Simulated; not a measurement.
Runs of the program on Ge2Sb2Te5. It takes space group P-3m1 (No. 164, trigonal). Conventional cell: a = 4.294 Å, b = 4.294 Å, c = 17.101 Å, α = 90.00°, β = 90.00°, γ = 120.00°. Around Te (site symmetry 3m) lie 3 Sb at 3.01 Å. Around Te (site symmetry 3m) lie 3 Ge at 3.00 Å and 3 Sb at 3.20 Å. Te (site symmetry -3m) is surrounded by 6 Ge at 3.04 Å. Sb (site symmetry 3m) is surrounded by 6 Te at 3.01 to 3.20 Å. Ge (site symmetry 3m) is surrounded by 6 Te at 3.00 to 3.04 Å. The cell comes from a database or a generator and needn't be the stable form of this composition.

| task | level | cell | k mesh | smearing | points for each segment of the path | gap on the mesh (eV) | pressure (GPa) | relaxed volume (Å³/atom) | largest force (eV/Å) |
| --- | --- | --- | --- | --- | --- | --- | --- | --- | --- |
| single point | PBE | as given | 7 × 7 × 2 | gaussian 0.011 eV | - | 0.28 | 0.3 | - | 0.09 |
| relaxation of cell and atoms | PBE | relaxed | 5 × 5 × 2 | fermi-dirac 0.05 eV | - | (a) | 0.0 | 31.73 | - |
| relaxation of cell and atoms | BLYP | relaxed | 5 × 5 × 2 | fermi-dirac 0.05 eV | - | 0.94 | 0.0 | 39.62 | - |
| band structure | PBE | as given | 7 × 7 × 2 | fermi-dirac 0.05 eV | 10 | 0.28 | 0.3 | - | 0.09 |

Alike in all rows: potentials or basis built-in PAW; no spin polarisation; cutoff (eV) 420.

Problem. Estimate the missing entries.

Solution. (a) 0.73.

Caveats: spin-orbit coupling is left out, which moves the levels of the heavy elements; odd divisions of the mesh miss points on the zone boundary, where band edges often lie, so the gap on the mesh can be too wide (some runs); the plane-wave basis is chosen anew once the cell has moved, so the energies of steps on either side of that aren't comparable (some runs); this functional lacks dispersion, which binds the layers, so the pressure and a relaxed spacing across them are unreliable (some runs); the volume moved by over 15 % (some runs); the PAW data sets come from PBE, with cores solved anew for the run's functional, which leaves a small shift of forces and pressure (some runs).

A k mesh can miss the band edges, and the runs leave out spin-orbit coupling on Ge, Sb, Te.

Wall time of the runs with 9 atoms in the input: PBE single point, 7.6 s; PBE band structure, 25 s; PBE cell relaxation, 28 s; BLYP cell relaxation, 81 s. They ran on 4 threads of Arm Neoverse V1 or Arm Neoverse V2. Launch command: `dft run input.yaml --threads 4 --pin off --max-ram 11264MiB --backend cpu --events-out ev --progress --plain --runs-dir out`. This isn't a like-for-like benchmark. The hosts were shared, so the times are rough. The program was a development build.
